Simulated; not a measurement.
# In2O3: interstitial F, part 2 of 4

What does interstitial F do to the electrons of In2O3? The defect is relaxed in a supercell and its densities are compared with the perfect crystal's.

DFT PBE, scalar-relativistic, plane waves, PAW. The steps go on from the part before.

### Step 3. Relaxing the defect cell


The input, input.yaml:

```yaml
crystal:
  lattice:
    - [-5.487, -3.167921, 4.836667]
    - [5.487, -3.167921, 4.836667]
    - [0.0, 6.335842, 4.836667]
  atoms:
    - { symbol: In, position: [0.35731, 0.35731, 0.35731] }
    - { symbol: In, position: [0.85731, 0.85731, 0.35731] }
    - { symbol: In, position: [0.8592852037, 0.3580596294, 0.8551412906] }
    - { symbol: In, position: [0.35731, 0.85731, 0.85731] }
    - { symbol: In, position: [0.14401039, 0.1380574697, 0.1362694382] }
    - { symbol: In, position: [0.637590268, 0.6443658957, 0.1451365809] }
    - { symbol: In, position: [0.64269, 0.14269, 0.64269] }
    - { symbol: In, position: [0.14269, 0.64269, 0.64269] }
    - { symbol: In, position: [0.64269, 0.64269, 0.64269] }
    - { symbol: In, position: [0.14269, 0.14269, 0.64269] }
    - { symbol: In, position: [0.1425981234, 0.6488503609, 0.1472250336], spin: 0.5 }
    - { symbol: In, position: [0.64269, 0.14269, 0.14269] }
    - { symbol: In, position: [0.85731, 0.85731, 0.85731] }
    - { symbol: In, position: [0.35731, 0.35731, 0.85731] }
    - { symbol: In, position: [0.35731, 0.85731, 0.35731] }
    - { symbol: In, position: [0.8551981495, 0.3522417043, 0.3582409618] }
    - { symbol: O, position: [0.601, 0.399, 0.75] }
    - { symbol: O, position: [0.101, 0.899, 0.75] }
    - { symbol: O, position: [0.1068876982, 0.3939260327, 0.2491504573], spin: 0.5 }
    - { symbol: O, position: [0.601, 0.899, 0.25] }
    - { symbol: O, position: [0.75, 0.601, 0.399] }
    - { symbol: O, position: [0.25, 0.101, 0.399] }
    - { symbol: O, position: [0.2430965174, 0.5940279667, 0.8989239484] }
    - { symbol: O, position: [0.75, 0.101, 0.899] }
    - { symbol: O, position: [0.399, 0.75, 0.601] }
    - { symbol: O, position: [0.899, 0.25, 0.601] }
    - { symbol: O, position: [0.8937059767, 0.7597947933, 0.1010673141], spin: 0.5 }
    - { symbol: O, position: [0.399, 0.25, 0.101] }
    - { symbol: O, position: [0.399, 0.601, 0.25] }
    - { symbol: O, position: [0.899, 0.101, 0.25] }
    - { symbol: O, position: [0.9045054718, 0.5959896442, 0.7465941504] }
    - { symbol: O, position: [0.399, 0.101, 0.75] }
    - { symbol: O, position: [0.25, 0.399, 0.601] }
    - { symbol: O, position: [0.75, 0.899, 0.601] }
    - { symbol: O, position: [0.7442666641, 0.3948808428, 0.1072224553], spin: 0.5 }
    - { symbol: O, position: [0.25, 0.899, 0.101] }
    - { symbol: O, position: [0.601, 0.25, 0.399] }
    - { symbol: O, position: [0.101, 0.75, 0.399] }
    - { symbol: O, position: [0.0990938782, 0.2500804611, 0.8927436539] }
    - { symbol: O, position: [0.601, 0.75, 0.899] }
    - { symbol: F, position: [-0.0039139514, 0.5006246828, 0.0882982362], spin: 0.5 }
magnetization:
  spin_polarized: true
basis:
  ecutwfc: 420
  fft_grid_basis: typed
kpoints:
  mp_grid: { grid: [3, 3, 3] }
hamiltonian:
  xc: pbe
  pseudopotentials: { kind: paw }
scf:
  occupations: { method: gaussian, width: 0.05 }
output:
  forces: true
  stress: false
  eigenvalues: false
  bader: false
  write_density: false
  volumetric_format: npy
  populations: true
relax:
  adjacent_minimum: "off"
  max_steps: 30
  f_tol: 0.05
```

On the command line:

```bash
$ dft run input.yaml --threads 4 --pin off --max-ram 10240MiB --backend cpu --events-out ev --progress --plain --runs-dir out
```

What it wrote:

```text
settings of this run that can trade accuracy for cost: output.eigenvalues: false. Do not mix this run's numbers with those of runs without the same settings; the input reference describes each key
Warning: RAYON_NUM_THREADS=4 ignored (pool sized by the plan → 4); use --threads N
Engine: dft, aarch64-unknown-linux-gnu
Pseudopotentials: kind: paw
Pseudopotential: In, paw, valence charge 13, recommended cutoff 420 eV (normal), In.paw
Pseudopotential: O, paw, valence charge 6, recommended cutoff 420 eV (normal), O.paw
Pseudopotential: F, paw, valence charge 7, recommended cutoff 420 eV (normal), F.paw
Functional definition: PBE
  parameter kappa = 0.804
  parameter beta = 0.06672455060314922
  exchange = pbe_x(kappa = kappa, mu = beta*pi^2/3)
  correlation = pbe_c(beta = beta)
Crystal: 41 atoms, lattice volume = 504.437 Å³
Basis set: ecut = 420 eV, 9899 PW (Γ), exchange–correlation on 108×108×108 points (8 copies of the dense FFT grid, shifted against one another)
Bands: 222, of which v1, the nominal top of the filled ones, is band 180 counted from 1 (179 counted from 0)
Symmetry: 1 space group operations
Space group: P1 (ITA 1), of the structure as read, at distance tolerance 8.0e-5 Å
Magnetic group: BNS 1.1 (UNI 1), of the structure as read, at distance tolerance 8.0e-5 Å
k-points: 14 of 27 (time reversal used)
Non-local potential: In, projectors of the file, l = 0: 2, l = 1: 2, l = 2: 2, l = 3: 2
Non-local potential: O, projectors of the file, l = 0: 2, l = 1: 2, l = 2: 1
Non-local potential: F, projectors of the file, l = 0: 2, l = 1: 2, l = 2: 1
PAW form: soft (Blöchl's): semilocal exchange-correlation on the pseudo side does not see the compensation charge
PAW one-centre angular grid: In, 590 points (default); XC on 64 Gauss nodes
PAW one-centre angular grid: O, 110 points (default); XC on 64 Gauss nodes
PAW one-centre angular grid: F, 110 points (default); XC on 64 Gauss nodes
Initial density: superposition of atomic densities (chi_scale 0.1, normalization cell, long waves kept (reshape's long-wave potential 0.55 eV rms))
Starting moments: Σ|m| = 2.5 μB on 5 of 41 sites
Initial wavefunctions: pseudopotential atomic-orbital guess
Functional: x = pbe(κ = 0.804, μ = 0.2195149727645171), c = pbe(β = 0.06672455060314922)
SCF iter   1: F=—  HF=-104009.169137 eV  |F-HF|=—  |Δ(HF+E_count)|=         —  Δρ=8.99e-2 (↑8.99e-2 ↓8.76e-2)  dr2=2.46e2  dr2_m=6.35e-1  M=0.759 μB ∫|m|=1.091 μB  β_m=0.30  ethr=3.10e-3  ⟨swp⟩=6.0  Hψ=23281  notcnv=0  defer=78
preconditioner: auto → Kerker (q_TF=auto, 2.578 Å⁻¹)  [metal: Δε(μ)=0.038 eV  Ē_g=17.069 eV  σ=0.050 eV  W_gap=0.41  n_scr=152 (ndim 8)  ℏωp=31.3 eV  f_vac=0.000  D(μ)=7.61/eV (n_scr^D=32)]
spin=Collinear: Kerker preconditioning applied to the charge; magnetization (m = ρ↑ − ρ↓) channel mixes plain (no charge-response kernel on spin).
SCF iter   2: F=—  HF=-103993.093545 eV  |F-HF|=—  |Δ(HF+E_count)|=    1.61e1  Δρ=4.11e-2 (↑3.52e-2 ↓4.11e-2)  dr2=2.02e1  dr2_m=5.81e-1  M=0.926 μB ∫|m|=1.177 μB  β_m=0.30  ethr=3.10e-3  ⟨swp⟩=4.0  Hψ=17601  notcnv=0  defer=1020
preconditioner: auto → Resta (q_TF=auto, 2.578 Å⁻¹)  ε∞=4.4  [insulator: Δε(μ)=0.069 eV  Ē_g=16.906 eV  σ=0.050 eV  W_gap=0.66  n_scr=152 (ndim 8)  ℏωp=31.3 eV  f_vac=0.000  D(μ)=2.87/eV (n_scr^D=6)  ε∞_Penn≈4.4]
spin=Collinear: Resta preconditioning applied to the charge; magnetization (m = ρ↑ − ρ↓) channel mixes plain (no charge-response kernel on spin).
SCF iter   3: F=—  HF=-103989.838351 eV  |F-HF|=—  |Δ(HF+E_count)|=    3.26e0  Δρ=2.43e-2 (↑2.28e-2 ↓2.43e-2)  dr2=7.92e0  dr2_m=3.35e-1  M=0.997 μB ∫|m|=1.188 μB  β_m=0.30  ethr=3.10e-3  ⟨swp⟩=2.5  Hψ=12338  notcnv=0  defer=1060
SCF iter   4: F=—  HF=-103987.903002 eV  |F-HF|=—  |Δ(HF+E_count)|=    1.94e0  Δρ=1.16e-2 (↑9.26e-3 ↓1.16e-2)  dr2=1.74e0  dr2_m=1.96e-1  M=0.993 μB ∫|m|=1.159 μB  β_m=0.30  ethr=2.21e-3  ⟨swp⟩=2.5  Hψ=12275  notcnv=0  defer=1062
SCF iter   5: F=—  HF=-103987.662950 eV  |F-HF|=—  |Δ(HF+E_count)|=   2.40e-1  Δρ=6.92e-3 (↑6.92e-3 ↓6.71e-3)  dr2=5.39e-1  dr2_m=1.01e-1  M=1.000 μB ∫|m|=1.148 μB  β_m=0.30  ethr=4.85e-4  ⟨swp⟩=3.2  Hψ=10204  notcnv=0  defer=1062
Mixer restart at iter 5: flushing history
spin-set hold released at iteration 5 (site moments contracting): the magnetisation degrees of freedom join the quasi-Newton model from the next iteration; the mixer history was flushed
SCF iter   6: F=—  HF=-103987.631932 eV  |F-HF|=—  |Δ(HF+E_count)|=   3.10e-2  Δρ=4.69e-3 (↑4.69e-3 ↓4.09e-3)  dr2=1.90e-1  dr2_m=5.47e-2  M=1.000 μB ∫|m|=1.133 μB  β_m=0.50  ethr=1.50e-4  ⟨swp⟩=2.2  Hψ=12270  notcnv=0  defer=1055
SCF iter   7: F=—  HF=-103987.664576 eV  |F-HF|=—  |Δ(HF+E_count)|=   3.26e-2  Δρ=2.04e-3 (↑2.04e-3 ↓1.71e-3)  dr2=4.89e-2  dr2_m=8.17e-3  M=1.000 μB ∫|m|=1.109 μB  β_m=0.58  ethr=5.30e-5  ⟨swp⟩=2.1  Hψ=10311  notcnv=0  defer=1055
SCF iter   8: F=—  HF=-103987.677951 eV  |F-HF|=—  |Δ(HF+E_count)|=   1.34e-2  Δρ=9.23e-4 (↑4.67e-4 ↓9.23e-4)  dr2=8.66e-3  dr2_m=7.89e-4  M=1.000 μB ∫|m|=1.096 μB  β_m=0.58  ethr=1.36e-5  ⟨swp⟩=2.0  Hψ=11698  notcnv=0  defer=1054
SCF iter   9: F=—  HF=-103987.678954 eV  |F-HF|=—  |Δ(HF+E_count)|=   1.00e-3  Δρ=3.13e-4 (↑3.13e-4 ↓2.84e-4)  dr2=1.09e-3  dr2_m=1.74e-4  M=1.000 μB ∫|m|=1.093 μB  β_m=0.67  ethr=2.41e-6  ⟨swp⟩=2.0  Hψ=9912  notcnv=0  defer=1054
SCF iter  10: F=—  HF=-103987.679702 eV  |F-HF|=—  |Δ(HF+E_count)|=   7.49e-4  Δρ=1.39e-4 (↑1.32e-4 ↓1.39e-4)  dr2=3.32e-4  dr2_m=1.52e-5  M=1.000 μB ∫|m|=1.092 μB  β_m=0.65  ethr=3.05e-7  ⟨swp⟩=2.0  Hψ=10225  notcnv=0  defer=1054
SCF iter  11: F=—  HF=-103987.679778 eV  |F-HF|=—  |Δ(HF+E_count)|=   7.61e-5  Δρ=6.88e-5 (↑4.75e-5 ↓6.88e-5)  dr2=5.55e-5  dr2_m=3.99e-6  M=1.000 μB ∫|m|=1.092 μB  β_m=0.67  ethr=1.74e-8  ⟨swp⟩=2.0  Hψ=20114  notcnv=0
SCF iter  12: F=-103987.679801 eV  HF=-103987.679799 eV  |F-HF|=1.59e-6  |Δ(HF+E_count)|=   2.09e-5  Δρ=2.58e-5 (↑1.89e-5 ↓2.58e-5)  dr2=8.22e-6  dr2_m=5.74e-7  M=1.000 μB ∫|m|=1.092 μB  ethr=1.54e-8  ⟨swp⟩=3.0  Hψ=15764  notcnv=0
SCF 1 converged in 12 iterations: F = -103987.679801 eV  dr2 = 8.22e-6
relax step   1: F+E_penalty+E_count = -103987.67980072 eV  Δ(F+E_penalty+E_count) = +0.000e0 eV  max|allowed force component| = 7.720e0 eV/Å  Δτ_max = 0.0000 Å  (12 SCF iters, dr2 threshold 6.25e-5 eV, accepted)
[... 15 lines left out ...]
relax step   2: F+E_penalty+E_count = -103989.39801285 eV  Δ(F+E_penalty+E_count) = -1.718e0 eV  max|allowed force component| = 2.953e0 eV/Å  Δτ_max = 0.1993 Å  (7 SCF iters, dr2 threshold 1.00e-4 eV, accepted)
[... 23 lines left out ...]
relax step   4: F+E_penalty+E_count = -103989.90918146 eV  Δ(F+E_penalty+E_count) = -8.989e-2 eV  max|allowed force component| = 3.323e-1 eV/Å  Δτ_max = 0.2000 Å  (8 SCF iters, dr2 threshold 1.00e-4 eV, accepted)
[... 26 lines left out ...]
relax step   6: F+E_penalty+E_count = -103990.01023005 eV  Δ(F+E_penalty+E_count) = -5.741e-2 eV  max|allowed force component| = 1.967e-1 eV/Å  Δτ_max = 0.0882 Å  (8 SCF iters, dr2 threshold 1.59e-5 eV, accepted)
[... 23 lines left out ...]
relax step   8: F+E_penalty+E_count = -103990.09083701 eV  Δ(F+E_penalty+E_count) = -2.338e-2 eV  max|allowed force component| = 2.321e-1 eV/Å  Δτ_max = 0.0578 Å  (7 SCF iters, dr2 threshold 3.42e-5 eV, accepted)
[... 24 lines left out ...]
relax step  10: F+E_penalty+E_count = -103990.11236685 eV  Δ(F+E_penalty+E_count) = -6.137e-3 eV  max|allowed force component| = 8.449e-2 eV/Å  Δτ_max = 0.0538 Å  (7 SCF iters, dr2 threshold 1.16e-5 eV, accepted)
[... 25 lines left out ...]
relax step  12: F+E_penalty+E_count = -103990.11534593 eV  Δ(F+E_penalty+E_count) = -2.032e-3 eV  max|allowed force component| = 1.685e-2 eV/Å  Δτ_max = 0.0121 Å  (8 SCF iters, accepted)
SCF converged after 8 iterations
Magnetization: 1.0000 μB (180.0000 up, 179.0000 down)
Absolute magnetization: 1.1195 μB (∫|ρ↑−ρ↓|, with the PAW one-centre terms)
Spin contamination: 0.0043 ħ² per cell (⟨S²⟩ above its minimum at these occupations)
Per-site moments (μB) at R_I (Å): [(-0.0011186374224522078, 0.8579640879838467), (2.1721267762244497e-5, 0.8681253110892725), (0.0004149290219040058, 0.875654901576936), (0.0005137344638519867, 0.8741493833257502), (-0.00020479162209911437, 0.8602227390139413), (-2.0320767818102113e-5, 0.8669223907201944), (9.606490052126854e-5, 0.8671289357624542), (-0.00041644299718810785, 0.8757594219553857), (-6.598468349863963e-6, 0.8726286003096414), (0.0004004437557954825, 0.8673216828964324), (0.0006304203977613174, 0.880702243576777), (1.1065359341024046e-6, 0.8657182659841012), (-2.8978394453682635e-6, 0.8709500004146741), (0.00596195876251977, 0.8712454945257825), (-7.151026540504424e-5, 0.867688524229369), (0.0010088230856996122, 0.8753240132010062), (0.013415715134887353, 0.8726286003096414), (0.003768559667002339, 0.8709500004146741), (0.5610577014565733, 0.8858572756068395), (9.330767050176754e-5, 0.8657182659841012), (0.0010046381607405476, 0.8753240132010062), (-0.0008246400700788744, 0.8673216828964324), (0.0123666540096994, 0.874145922368124), (0.0009560110761208229, 0.8662803892259734), (0.0011266924250069171, 0.867688524229369), (0.0009740842355504617, 0.8739431823199816), (0.0019128008561419376, 0.874360669462893), (0.0024009433483258105, 0.8712454945257825), (0.002885224970594491, 0.8734187509296487), (0.00138375130819606, 0.8639884967855537), (-0.00013110859908712873, 0.875654901576936), (0.014173475745145384, 0.8671289357624542), (0.18051764597742828, 0.8757594219553857), (0.0006864774451921108, 0.869387898645721), (0.004726222199563016, 0.8669223907201944), (0.0017713591575260464, 0.8602227390139413), (0.0013970751383761127, 0.8579640879838467), (0.002721401720581619, 0.8681253110892725), (0.035803333648911806, 0.879485986198196), (0.0006756753266947025, 0.8689077904114278), (0.11670044421364487, 0.898187392075927)]
Free energy (F): -103990.115346 eV
Harris-Foulkes:  -103990.115346 eV  (|F-HF|=2.47e-9)
Internal energy: -103990.115346 eV  (E = F + TS)
E sigma→0 (E₀):  -103990.115346 eV
Fermi energy:    9.710179 eV
--- Per-component energies (eV) ---
  E_band       = 221.335590
  E_kinetic    = 8355.721820
  E_local      = -23480.775633  (includes V_loc(G=0)·N_el)
  E_nonlocal   = 7175.102603
  E_hartree    = 9014.938974
  E_xc         = -5275.281005
  E_vxc        = -3932.164523  (∫ρ·V_xc dr)
  E_paw        = -70573.693608  (= ΣΔE_a)
  E_vpaw       = -5926.488971  (= ΣTr[D̂ρ^β])
  E_aug_tail   = 0.060367  (compensation charges beyond the density's cutoff)
  E_ewald      = -29206.188864
  E_smearing   = -0.000000  (= −TS)
  E_closure    = -0.000000  (closes the sum)
  Σ components = -103990.115346   (vs F -103990.115346, Δ=0.00e0)
--- Forces (eV/Å), atoms counted from 1 ---
  atom   1  In    -0.00996611    -0.00955041    -0.00208047
  atom   2  In     0.00331915    -0.00009739     0.00227011
  atom   3  In     0.00320978    -0.00126177    -0.00311565
  atom   4  In     0.00856078     0.00867518    -0.00606052
  atom   5  In    -0.01214268     0.00260863    -0.00181588
  atom   6  In    -0.00673877    -0.00085757    -0.00377812
  atom   7  In    -0.00006796    -0.00156463     0.00474672
  atom   8  In     0.01327072     0.00049879    -0.00276814
  atom   9  In    -0.00453469    -0.00109179     0.00085751
  atom  10  In     0.00035186     0.01573395    -0.00309771
  atom  11  In    -0.00240497     0.00100689     0.00022311
  atom  12  In     0.00350388    -0.00470911     0.00488895
  atom  13  In    -0.00771012    -0.00683013     0.00276987
  atom  14  In    -0.00144340     0.00125285     0.00135901
  atom  15  In     0.00235093    -0.00429695    -0.00177858
  atom  16  In     0.00245011     0.00313166     0.00022547
  atom  17  O      0.00519347     0.00123363    -0.00338914
  atom  18  O      0.00222559    -0.00347636     0.00288031
  atom  19  O      0.00465290    -0.00078202     0.00254298
  atom  20  O     -0.00044440     0.00573668    -0.00571923
  atom  21  O      0.00248935    -0.00148301     0.00121215
  atom  22  O      0.00720548     0.00328058     0.01063120
  atom  23  O     -0.00798652     0.00547489     0.00216105
  atom  24  O     -0.00203844     0.00145538    -0.00138114
  atom  25  O     -0.00150603    -0.00045786    -0.00415929
  atom  26  O      0.00013970    -0.00894063    -0.00725999
  atom  27  O     -0.00325864     0.00641480     0.00209284
  atom  28  O     -0.00093589    -0.00303031     0.00067323
  atom  29  O      0.00133244     0.00073233    -0.00025600
  atom  30  O      0.00152167     0.00948533    -0.00623420
  atom  31  O      0.00214952    -0.00117893    -0.00085652
  atom  32  O     -0.00190200    -0.00560632     0.00093340
  atom  33  O     -0.00417897    -0.00171112     0.00617123
  atom  34  O      0.00061631    -0.00023658    -0.00021614
  atom  35  O      0.00152931     0.00184356    -0.00181366
  atom  36  O     -0.00448721    -0.00134047     0.00091383
  atom  37  O      0.00336671     0.00535908    -0.00200825
  atom  38  O     -0.00406419     0.00141193     0.00031554
  atom  39  O     -0.00218335     0.00175913     0.00489451
  atom  40  O     -0.00083715    -0.00174920    -0.00250554
  atom  41  F      0.00938153    -0.01684684     0.00747587
  max |Σ_I F_I| component: 5.53e-5 eV/Å
--- Relaxed structure (12 steps of the walk, 12 accepted, 0 SCFs on fresh bases) ---
  F+E_penalty+E_count = -103990.11534593 eV   max|allowed force component| = 1.685e-2 eV/Å
  atoms:
    - { symbol: In, position: [0.3669287368446583, 0.3602152132762764, 0.35967786632401844] }
    - { symbol: In, position: [0.8543273783744736, 0.8649903737454772, 0.35508998139328973] }
    - { symbol: In, position: [0.860948823779195, 0.35499519188373996, 0.862619884490393] }
    - { symbol: In, position: [0.35791938327460615, 0.855849529167318, 0.8494075806369854] }
    - { symbol: In, position: [0.1411327718794002, 0.1330029646502249, 0.1316566882844635] }
    - { symbol: In, position: [0.6401865253036215, 0.6467885400840562, 0.13829675235756334] }
    - { symbol: In, position: [0.6425955110554786, 0.14106355590963848, 0.6447233333741091] }
    - { symbol: In, position: [0.13885393214572334, 0.6434295471250577, 0.6328519139148465] }
    - { symbol: In, position: [0.6441373871573143, 0.6386946279970853, 0.6411163908061779] }
    - { symbol: In, position: [0.13686357043133274, 0.138057718601229, 0.6297788272971577] }
    - { symbol: In, position: [0.1455183041634897, 0.6506124025559497, 0.14726010077171645] }
    - { symbol: In, position: [0.6324014384320642, 0.14449472701699145, 0.13590870109237768] }
    - { symbol: In, position: [0.8595287569543097, 0.8564372054906464, 0.8556030574309537] }
    - { symbol: In, position: [0.35195449894772957, 0.3586171471052748, 0.8558720366718783] }
    - { symbol: In, position: [0.361400249643425, 0.86382260634416, 0.35899202298930166] }
    - { symbol: In, position: [0.8504324704641651, 0.3585236269717213, 0.3545047809674178] }
    - { symbol: O, position: [0.5985902411510762, 0.3963451112710123, 0.7494405506537716] }
    - { symbol: O, position: [0.10151288102311073, 0.8940902669928924, 0.743764503120363] }
    - { symbol: O, position: [0.10194764850176222, 0.4423224693037643, 0.35717647192187213] }
    - { symbol: O, position: [0.6021834274270801, 0.9025765021935377, 0.2467003617317452] }
    - { symbol: O, position: [0.7452305660620756, 0.6044467841703666, 0.3928065669382618] }
    - { symbol: O, position: [0.24991755665781706, 0.10958411204985155, 0.38798509114816504] }
    - { symbol: O, position: [0.2504301106096455, 0.6050590996109844, 0.8963903318272524] }
    - { symbol: O, position: [0.7489026050504708, 0.10012095253145614, 0.8988410052540858] }
    - { symbol: O, position: [0.39952591140415394, 0.7469046781154122, 0.5976315866326728] }
    - { symbol: O, position: [0.8914840588950613, 0.24767967509336475, 0.6010635632775964] }
    - { symbol: O, position: [0.8993872780087093, 0.756835008121167, 0.10292050766771643] }
    - { symbol: O, position: [0.38262845372499976, 0.25603971432191014, 0.10272023685452769] }
    - { symbol: O, position: [0.39701801801064524, 0.6052980220228387, 0.25027674451927817] }
    - { symbol: O, position: [0.8994095660351568, 0.11161462353052631, 0.24445005630488015] }
    - { symbol: O, position: [0.8984134471808108, 0.5976850990953193, 0.7485422916462315] }
    - { symbol: O, position: [0.3972606412044323, 0.10083189972922874, 0.7429193697938933] }
    - { symbol: O, position: [0.2524383815342405, 0.39897193821707644, 0.6046113981123284] }
    - { symbol: O, position: [0.749315900804524, 0.8961207853721552, 0.6003512014382564] }
    - { symbol: O, position: [0.7229602121007307, 0.39684715927041103, 0.09769563595062669] }
    - { symbol: O, position: [0.260405655744097, 0.8973319126982172, 0.0970465623497942] }
    - { symbol: O, position: [0.6021555558211936, 0.24264616277641324, 0.3966919285048643] }
    - { symbol: O, position: [0.10294550048165946, 0.7775286795742067, 0.39759839535912556] }
    - { symbol: O, position: [0.10285178097646397, 0.22572911050953642, 0.8800889484551102] }
    - { symbol: O, position: [0.6040097017149382, 0.7522444463047916, 0.8942206200194995] }
    - { symbol: F, position: [0.037579550624156965, 0.413760292798713, 0.09802967241543052] }
--- Löwdin populations: 41 sites ---
  site symbol       q [e]    m [muB]
     0     In     11.8164    -0.0116
     1     In     11.8214    -0.0004
     2     In     11.8102    -0.0022
     3     In     11.8229    -0.0002
     4     In     11.8040    -0.0028
     5     In     11.8180    -0.0006
     6     In     11.8269    -0.0006
     7     In     11.8154    -0.0093
     8     In     11.8238    -0.0006
     9     In     11.8154    -0.0030
    10     In     11.7981    -0.0070
    11     In     11.8167    -0.0005
    12     In     11.8200    -0.0004
    13     In     11.8204     0.0013
    14     In     11.8188    -0.0006
    15     In     11.8128    -0.0092
    16      O      6.7391     0.0149
    17      O      6.7380     0.0040
    18      O      6.5253     0.6272
    19      O      6.7360     0.0001
    20      O      6.7434     0.0013
    21      O      6.7312    -0.0007
    22      O      6.7412     0.0140
    23      O      6.7390     0.0011
    24      O      6.7402     0.0013
    25      O      6.7445     0.0012
    26      O      6.7423     0.0023
    27      O      6.7345     0.0029
    28      O      6.7385     0.0036
    29      O      6.7361     0.0017
    30      O      6.7368    -0.0001
    31      O      6.7401     0.0157
    32      O      6.6783     0.1930
    33      O      6.7430     0.0008
    34      O      6.7356     0.0057
    35      O      6.7455     0.0020
    36      O      6.7406     0.0016
    37      O      6.7386     0.0030
    38      O      6.7246     0.0397
    39      O      6.7427     0.0008
    40      F      7.4108     0.1135
  spilling = 0.002988 (of n_electrons = 359.000000)
settings of this run that can trade accuracy for cost: output.eigenvalues: false. Do not mix this run's numbers with those of runs without the same settings; the input reference describes each key
```

It took 28 min on 4 threads of Arm Neoverse V1, shared host; peak memory 3.7 GiB.

```csv
step,energy from step 1 (eV),largest force component (eV/Å)
1,0.000,7.720
2,-1.718,2.953
3,-2.139,1.086
4,-2.229,0.332
5,-2.273,0.412
6,-2.330,0.197
7,-2.388,0.387
8,-2.411,0.232
9,-2.426,0.180
10,-2.433,0.084
11,-2.434,0.086
12,-2.436,0.017
```

[end of part 2 of 4]
